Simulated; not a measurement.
# C₂H₆GeS₂: a spread of methods and bases, part 2 of 2

Gaussian basis; the settings change from run to run. Earlier steps stand in the parts before.

## (8) SPW92/def2-mTZVPP

Set apart from the defaults: coordinates scaled by 1.25.

Contents of in.yaml:

```yaml
crystal:
  periodic: [false, false, false]
  atoms:
    - {symbol: C, position_ang: [-1.183017, -1.401167, 2.492132]}
    - {symbol: S, position_ang: [0.955101, -2.089911, 2.223076]}
    - {symbol: Ge, position_ang: [2.048393, -0.849476, -0.010945]}
    - {symbol: S, position_ang: [-0.152571, 0.661083, -0.782378]}
    - {symbol: C, position_ang: [0.692283, 1.696006, -2.615328]}
    - {symbol: H, position_ang: [-1.234374, -0.054451, 2.689007]}
    - {symbol: H, position_ang: [-1.672726, -2.038746, 3.592250]}
    - {symbol: H, position_ang: [-1.936081, -1.729721, 1.405922]}
    - {symbol: H, position_ang: [1.987267, 1.330253, -2.839133]}
    - {symbol: H, position_ang: [-0.059174, 1.360854, -3.700660]}
    - {symbol: H, position_ang: [0.636400, 3.043900, -2.428069]}
basis:
  gaussian: {orbitals: def2-mTZVPP}
hamiltonian: {xc: {name: SPW92}}
output: {forces: true}
```

Launch:

```console
$ dft run in.yaml --threads 2 --pin off --events-out ev --progress --plain --max-ram 32768MiB --backend cpu
```

Output:

```text
Functional definition: SPW92
  name "SPW92"
  cite "Dirac, Proc. Camb. Phil. Soc. 26, 376 (1930) doi:10.1017/S0305004100016108"
  cite "Slater, Phys. Rev. 81, 385 (1951) doi:10.1103/PhysRev.81.385"
  cite "Perdew & Wang, Phys. Rev. B 45, 13244 (1992) doi:10.1103/PhysRevB.45.13244"
  exchange = slater_x
  correlation = pw_c
1555 factors; their error is unknown
mean field evaluation 1: about -80161.9761 eV, gradient 6.6e1 eV
mean field evaluation 2: about -80057.6617 eV, gradient 1.7e2 eV
mean field evaluation 4: about -80169.8584 eV, gradient 3.6e1 eV
mean field evaluation 8: about -80173.8007 eV, gradient 4.9e0 eV
mean field evaluation 16: about -80173.8235 eV, gradient 2.2e-3 eV
mean field -80173.82350821 eV, -2946.3336701572 hartree, gradient 3.4e-5 eV, S^2 0.000000; 0 other end points of the search recorded, 0 dependent functions left out
the calculation of the forces begins
reference -80173.82354645 eV, -2946.3336715628 hartree; 41, 41 occupied and 117, 117 virtual orbitals, 1555 factors
Total energy: -80173.82354645 eV, -2946.3336715628 hartree
Atom 0 at    -1.183017    -1.401167     2.492132 Å, force    -1.497081     0.501160     0.165516 eV/Å
Atom 1 at     0.955101    -2.089911     2.223076 Å, force    -2.116013     2.000447    -1.470489 eV/Å
Atom 2 at     2.048393    -0.849476    -0.010945 Å, force    -3.061415     0.369192     1.203393 eV/Å
Atom 3 at    -0.152571     0.661083    -0.782378 Å, force     3.054726     0.120144    -1.853790 eV/Å
Atom 4 at     0.692283     1.696006    -2.615328 Å, force     0.567366     0.738684    -1.282255 eV/Å
Atom 5 at    -1.234374    -0.054451     2.689007 Å, force     0.388264    -4.265215    -0.669502 eV/Å
Atom 6 at    -1.672726    -2.038746     3.592250 Å, force     1.769466     1.908996    -3.459307 eV/Å
Atom 7 at    -1.936081    -1.729721     1.405922 Å, force     2.582961     0.973312     3.341556 eV/Å
Atom 8 at     1.987267     1.330253    -2.839133 Å, force    -4.082221     1.042564     0.851357 eV/Å
Atom 9 at    -0.059174     1.360854    -3.700660 Å, force     2.281326     0.929347     3.571278 eV/Å
Atom 10 at     0.636400     3.043900    -2.428069 Å, force     0.112622    -4.318631    -0.397757 eV/Å
Dipole moment:     0.235150     0.197489    -0.390944 e Å
```

It took 1.7 s on 2 threads of AMD EPYC 7R13, shared host.

Largest force 4.338 eV/Å, dipole 2.39 D.

## (9) wPBEh/aug-cc-pVTZ

This run has charge -1, multiplicity 2.

Contents of in.yaml:

```yaml
crystal:
  periodic: [false, false, false]
  atoms:
    - {symbol: C, position_ang: [-0.946413, -1.120934, 1.993706]}
    - {symbol: S, position_ang: [0.764081, -1.671929, 1.778460]}
    - {symbol: Ge, position_ang: [1.638715, -0.679581, -0.008756]}
    - {symbol: S, position_ang: [-0.122057, 0.528867, -0.625903]}
    - {symbol: C, position_ang: [0.553826, 1.356805, -2.092262]}
    - {symbol: H, position_ang: [-0.987499, -0.043561, 2.151205]}
    - {symbol: H, position_ang: [-1.338181, -1.630997, 2.873800]}
    - {symbol: H, position_ang: [-1.548865, -1.383777, 1.124738]}
    - {symbol: H, position_ang: [1.589813, 1.064203, -2.271306]}
    - {symbol: H, position_ang: [-0.047339, 1.088684, -2.960528]}
    - {symbol: H, position_ang: [0.509120, 2.435120, -1.942455]}
basis:
  gaussian: {orbitals: aug-cc-pVTZ}
total_charge: -1
magnetization: {spin_polarized: true, initial_magnetization: 1}
hamiltonian: {xc: {name: wPBEh}}
output: {forces: true}
```

Launch:

```console
$ dft run in.yaml --threads 2 --pin off --events-out ev --progress --plain --max-ram 32768MiB --backend cuda --devices 0, --max-vram 18GiB
```

Output:

```text
Functional definition: wPBEh
  name "wPBEh"
  cite "Heyd, Scuseria & Ernzerhof, J. Chem. Phys. 118, 8207 (2003) doi:10.1063/1.1564060"
  cite "Krukau, Vydrov, Izmaylov & Scuseria, J. Chem. Phys. 125, 224106 (2006) doi:10.1063/1.2404663"
  cite "Heyd & Scuseria, J. Chem. Phys. 120, 7274 (2004) doi:10.1063/1.1668634"
  cite "Ernzerhof & Perdew, J. Chem. Phys. 109, 3313 (1998) doi:10.1063/1.476928"
  cite "Perdew, Burke & Ernzerhof, Phys. Rev. Lett. 77, 3865 (1996) doi:10.1103/PhysRevLett.77.3865"
  parent pbe
  parameter a = 0.25
  parameter omega = 0.11/bohr
  exchange = wpbe_x - a*pbe_x_sr(omega) + a*exact_x_sr(omega)
  correlation = pbe_c
1999 factors; their error is unknown
168 factors; integrals over basis functions are off by at most 1.9e-6 eV
mean field evaluation 1: about -80343.2106 eV, gradient 3.6e1 eV
mean field evaluation 2: about -80339.0891 eV, gradient 4.4e1 eV
mean field evaluation 4: about -80348.9835 eV, gradient 2.1e0 eV
mean field evaluation 8: about -80349.0164 eV, gradient 4.0e-2 eV
mean field evaluation 16: about -80349.3311 eV, gradient 6.7e-4 eV
mean field evaluation 32: about -80349.2257 eV, gradient 1.3e0 eV
mean field -80349.33107031 eV, -2952.7834541012 hartree, gradient 2.4e-5 eV, S^2 0.754861; 6 other end points of the search recorded, 0 dependent functions left out
the calculation of the forces begins
reference -80349.33115987 eV, -2952.7834573926 hartree; 42, 41 occupied and 347, 348 virtual orbitals, 1999 factors
Total energy: -80349.33115987 eV, -2952.7834573926 hartree
Atom 0 at    -0.946413    -1.120934     1.993706 Å, force    -0.015543    -0.043543     0.067890 eV/Å
Atom 1 at     0.764081    -1.671929     1.778460 Å, force    -0.443751    -0.663030     1.115849 eV/Å
Atom 2 at     1.638715    -0.679581    -0.008756 Å, force     1.835365    -0.094258    -0.890286 eV/Å
Atom 3 at    -0.122057     0.528867    -0.625903 Å, force    -1.232060     0.726124    -0.272997 eV/Å
Atom 4 at     0.553826     1.356805    -2.092262 Å, force    -0.060980    -0.013982     0.055584 eV/Å
Atom 5 at    -0.987499    -0.043561     2.151205 Å, force    -0.059694     0.008342    -0.019445 eV/Å
Atom 6 at    -1.338181    -1.630997     2.873800 Å, force    -0.084595     0.011429     0.032439 eV/Å
Atom 7 at    -1.548865    -1.383777     1.124738 Å, force    -0.043781     0.042873     0.006356 eV/Å
Atom 8 at     1.589813     1.064203    -2.271306 Å, force     0.024997    -0.039461     0.037950 eV/Å
Atom 9 at    -0.047339     1.088684    -2.960528 Å, force     0.034724     0.019402    -0.075821 eV/Å
Atom 10 at     0.509120     2.435120    -1.942455 Å, force     0.045318     0.046103    -0.057520 eV/Å
Dipole moment:    -0.532050     0.286977    -0.084340 e Å
```

Run time: 24 s. Hardware: 1 × H100 (card shared with other runs) with 2 threads of AMD EPYC 7R13, shared host; peak host memory 1.1 GiB.

Largest force 2.042 eV/Å, ⟨S²⟩ 0.755.

## (10) r2SCAN50/def2-SVP

Set apart from the defaults: density fitting with def2-universal-jkfit, D3(BJ) with three-body dispersion, the search for lower states set to light.

Edit in.yaml of step 9 so:

```diff
@@ -15,6 +15,5 @@
 basis:
-  gaussian: {orbitals: aug-cc-pVTZ}
-total_charge: -1
-magnetization: {spin_polarized: true, initial_magnetization: 1}
-hamiltonian: {xc: {name: wPBEh}}
+  gaussian: {orbitals: def2-SVP, fitting: {mean_field: def2-universal-jkfit}}
+hamiltonian: {xc: {name: r2SCAN50}, dispersion: d3bjatm}
+scf: {lower_state_search: light}
 output: {forces: true}
```

Launch:

```console
$ dft run in.yaml --threads 2 --pin off --events-out ev --progress --plain --max-ram 32768MiB --backend cpu
```

Output:

```text
Functional definition: r2SCAN50
  name "r2SCAN50"
  cite "Bursch, Neugebauer, Ehlert & Grimme, J. Chem. Phys. 156, 134105 (2022) doi:10.1063/5.0086040"
  cite "Furness, Kaplan, Ning, Perdew & Sun, J. Phys. Chem. Lett. 11, 8208 (2020) doi:10.1021/acs.jpclett.0c02405"
  cite "Furness, Kaplan, Ning, Perdew & Sun, J. Phys. Chem. Lett. 11, 9248 (2020) doi:10.1021/acs.jpclett.0c03077"
  parent r2scan
  parameter a = 0.5
  parameter k0 = 0.174
  parameter k1 = 0.065
  parameter a1 = 4.9479
  exchange = (1 - a)*r2scan_x(k0 = k0, k1 = k1, a1 = a1) + a*exact_x
  correlation = r2scan_c
780 factors; integrals over basis functions are off by at most 2.4e-1 eV
mean field evaluation 1: about -80339.1642 eV, gradient 3.3e1 eV
mean field evaluation 2: about -80339.8259 eV, gradient 2.9e1 eV
mean field evaluation 4: about -80341.9790 eV, gradient 1.3e0 eV
mean field evaluation 8: about -80341.9812 eV, gradient 1.8e-2 eV
mean field -80341.98118537 eV, -2952.5133508115 hartree, gradient 3.9e-5 eV, S^2 0.000000; 0 other end points of the search recorded, 0 dependent functions left out
the calculation of the forces begins
reference -80341.98119128 eV, -2952.5133510288 hartree; 41, 41 occupied and 85, 85 virtual orbitals, 780 factors
Total energy: -80342.10694812 eV, -2952.5179725073 hartree
Atom 0 at    -0.946413    -1.120934     1.993706 Å, force     0.101586    -0.006827    -0.042709 eV/Å
Atom 1 at     0.764081    -1.671929     1.778460 Å, force    -0.019416     0.122038    -0.152496 eV/Å
Atom 2 at     1.638715    -0.679581    -0.008756 Å, force    -0.215007    -0.012627     0.136176 eV/Å
Atom 3 at    -0.122057     0.528867    -0.625903 Å, force     0.181175    -0.079434    -0.000014 eV/Å
Atom 4 at     0.553826     1.356805    -2.092262 Å, force    -0.047399    -0.043336     0.089152 eV/Å
Atom 5 at    -0.987499    -0.043561     2.151205 Å, force    -0.017537    -0.017107    -0.010373 eV/Å
Atom 6 at    -1.338181    -1.630997     2.873800 Å, force     0.024959     0.011521    -0.027616 eV/Å
Atom 7 at    -1.548865    -1.383777     1.124738 Å, force    -0.001580     0.018730     0.015892 eV/Å
Atom 8 at     1.589813     1.064203    -2.271306 Å, force    -0.032281     0.022618    -0.012854 eV/Å
Atom 9 at    -0.047339     1.088684    -2.960528 Å, force     0.021932     0.015351     0.021027 eV/Å
Atom 10 at     0.509120     2.435120    -1.942455 Å, force     0.003567    -0.030926    -0.016185 eV/Å
Dipole moment:    -0.116434     0.252156    -0.268960 e Å
```

Run time: 4.4 s. Hardware: 2 threads of AMD EPYC 7R13, shared host.

Largest force 0.255 eV/Å, dipole 1.86 D.

## (11) The runs in one table

| level | charge | multiplicity | geometry | functions | energy (eV) | time |
| --- | --- | --- | --- | --- | --- | --- |
| B2PLYP/def2-TZVPP | 0 | 1 | shaken | 278 | -80339.027 | 9.5 s |
| wB97M-V/x2c-TZVPPall | -1 | 2 | relaxed | 278 | -81010.001 | 43 s |
| wB97/cc-pVTZ-DK | 0 | 1 | relaxed | 255 | -81022.515 | 16 s |
| HSE06/aug-cc-pVDZ | 0 | 1 | relaxed | 190 | -80344.393 | 12 s |
| B2PLYP/def2-SVP | 0 | 1 | shaken | 126 | -80323.759 | 33 s |
| RPA/aug-pcseg-2 | 0 | 1 | scaled | 389 | -80306.655 | 11 s |
| SPW92/def2-mTZVPP | 0 | 1 | scaled | 158 | -80173.824 | 1.7 s |
| wPBEh/aug-cc-pVTZ | -1 | 2 | relaxed | 389 | -80349.331 | 24 s |
| r2SCAN50/def2-SVP | 0 | 1 | relaxed | 126 | -80342.107 | 4.4 s |

## (12) What came out

The summary covers parts 1 to 2.

| quantity | value |
| --- | --- |
| runs | 9 |
| quickest | SPW92/def2-mTZVPP, 1.7 s |
| slowest | wB97M-V/x2c-TZVPPall, 43 s |
| spread of total energies, same state and geometry | 680.4 eV |
| dipole, same state and geometry | 1.75 to 1.86 D |

In words: Run time spans a factor of 25, from SPW92/def2-mTZVPP to wB97M-V/x2c-TZVPPall. The jobs differ in tasks and options as well as level. The totals spread over 680 eV; they can't be compared across methods or bases. Some of these runs are scalar-relativistic and others not, which shifts the totals of all-electron atoms past neon by eV; core potentials, where a basis has them, take the core out of the total altogether. At the PBE0-D4/def2-TZVP geometry and in the same state, runs without warnings or point charges leave forces up to 0.36 eV/Å (wB97/cc-pVTZ-DK), against 9.8 eV/Å where the atoms were moved. At that geometry and state the dipole changes by 6 % between the lowest and highest value.
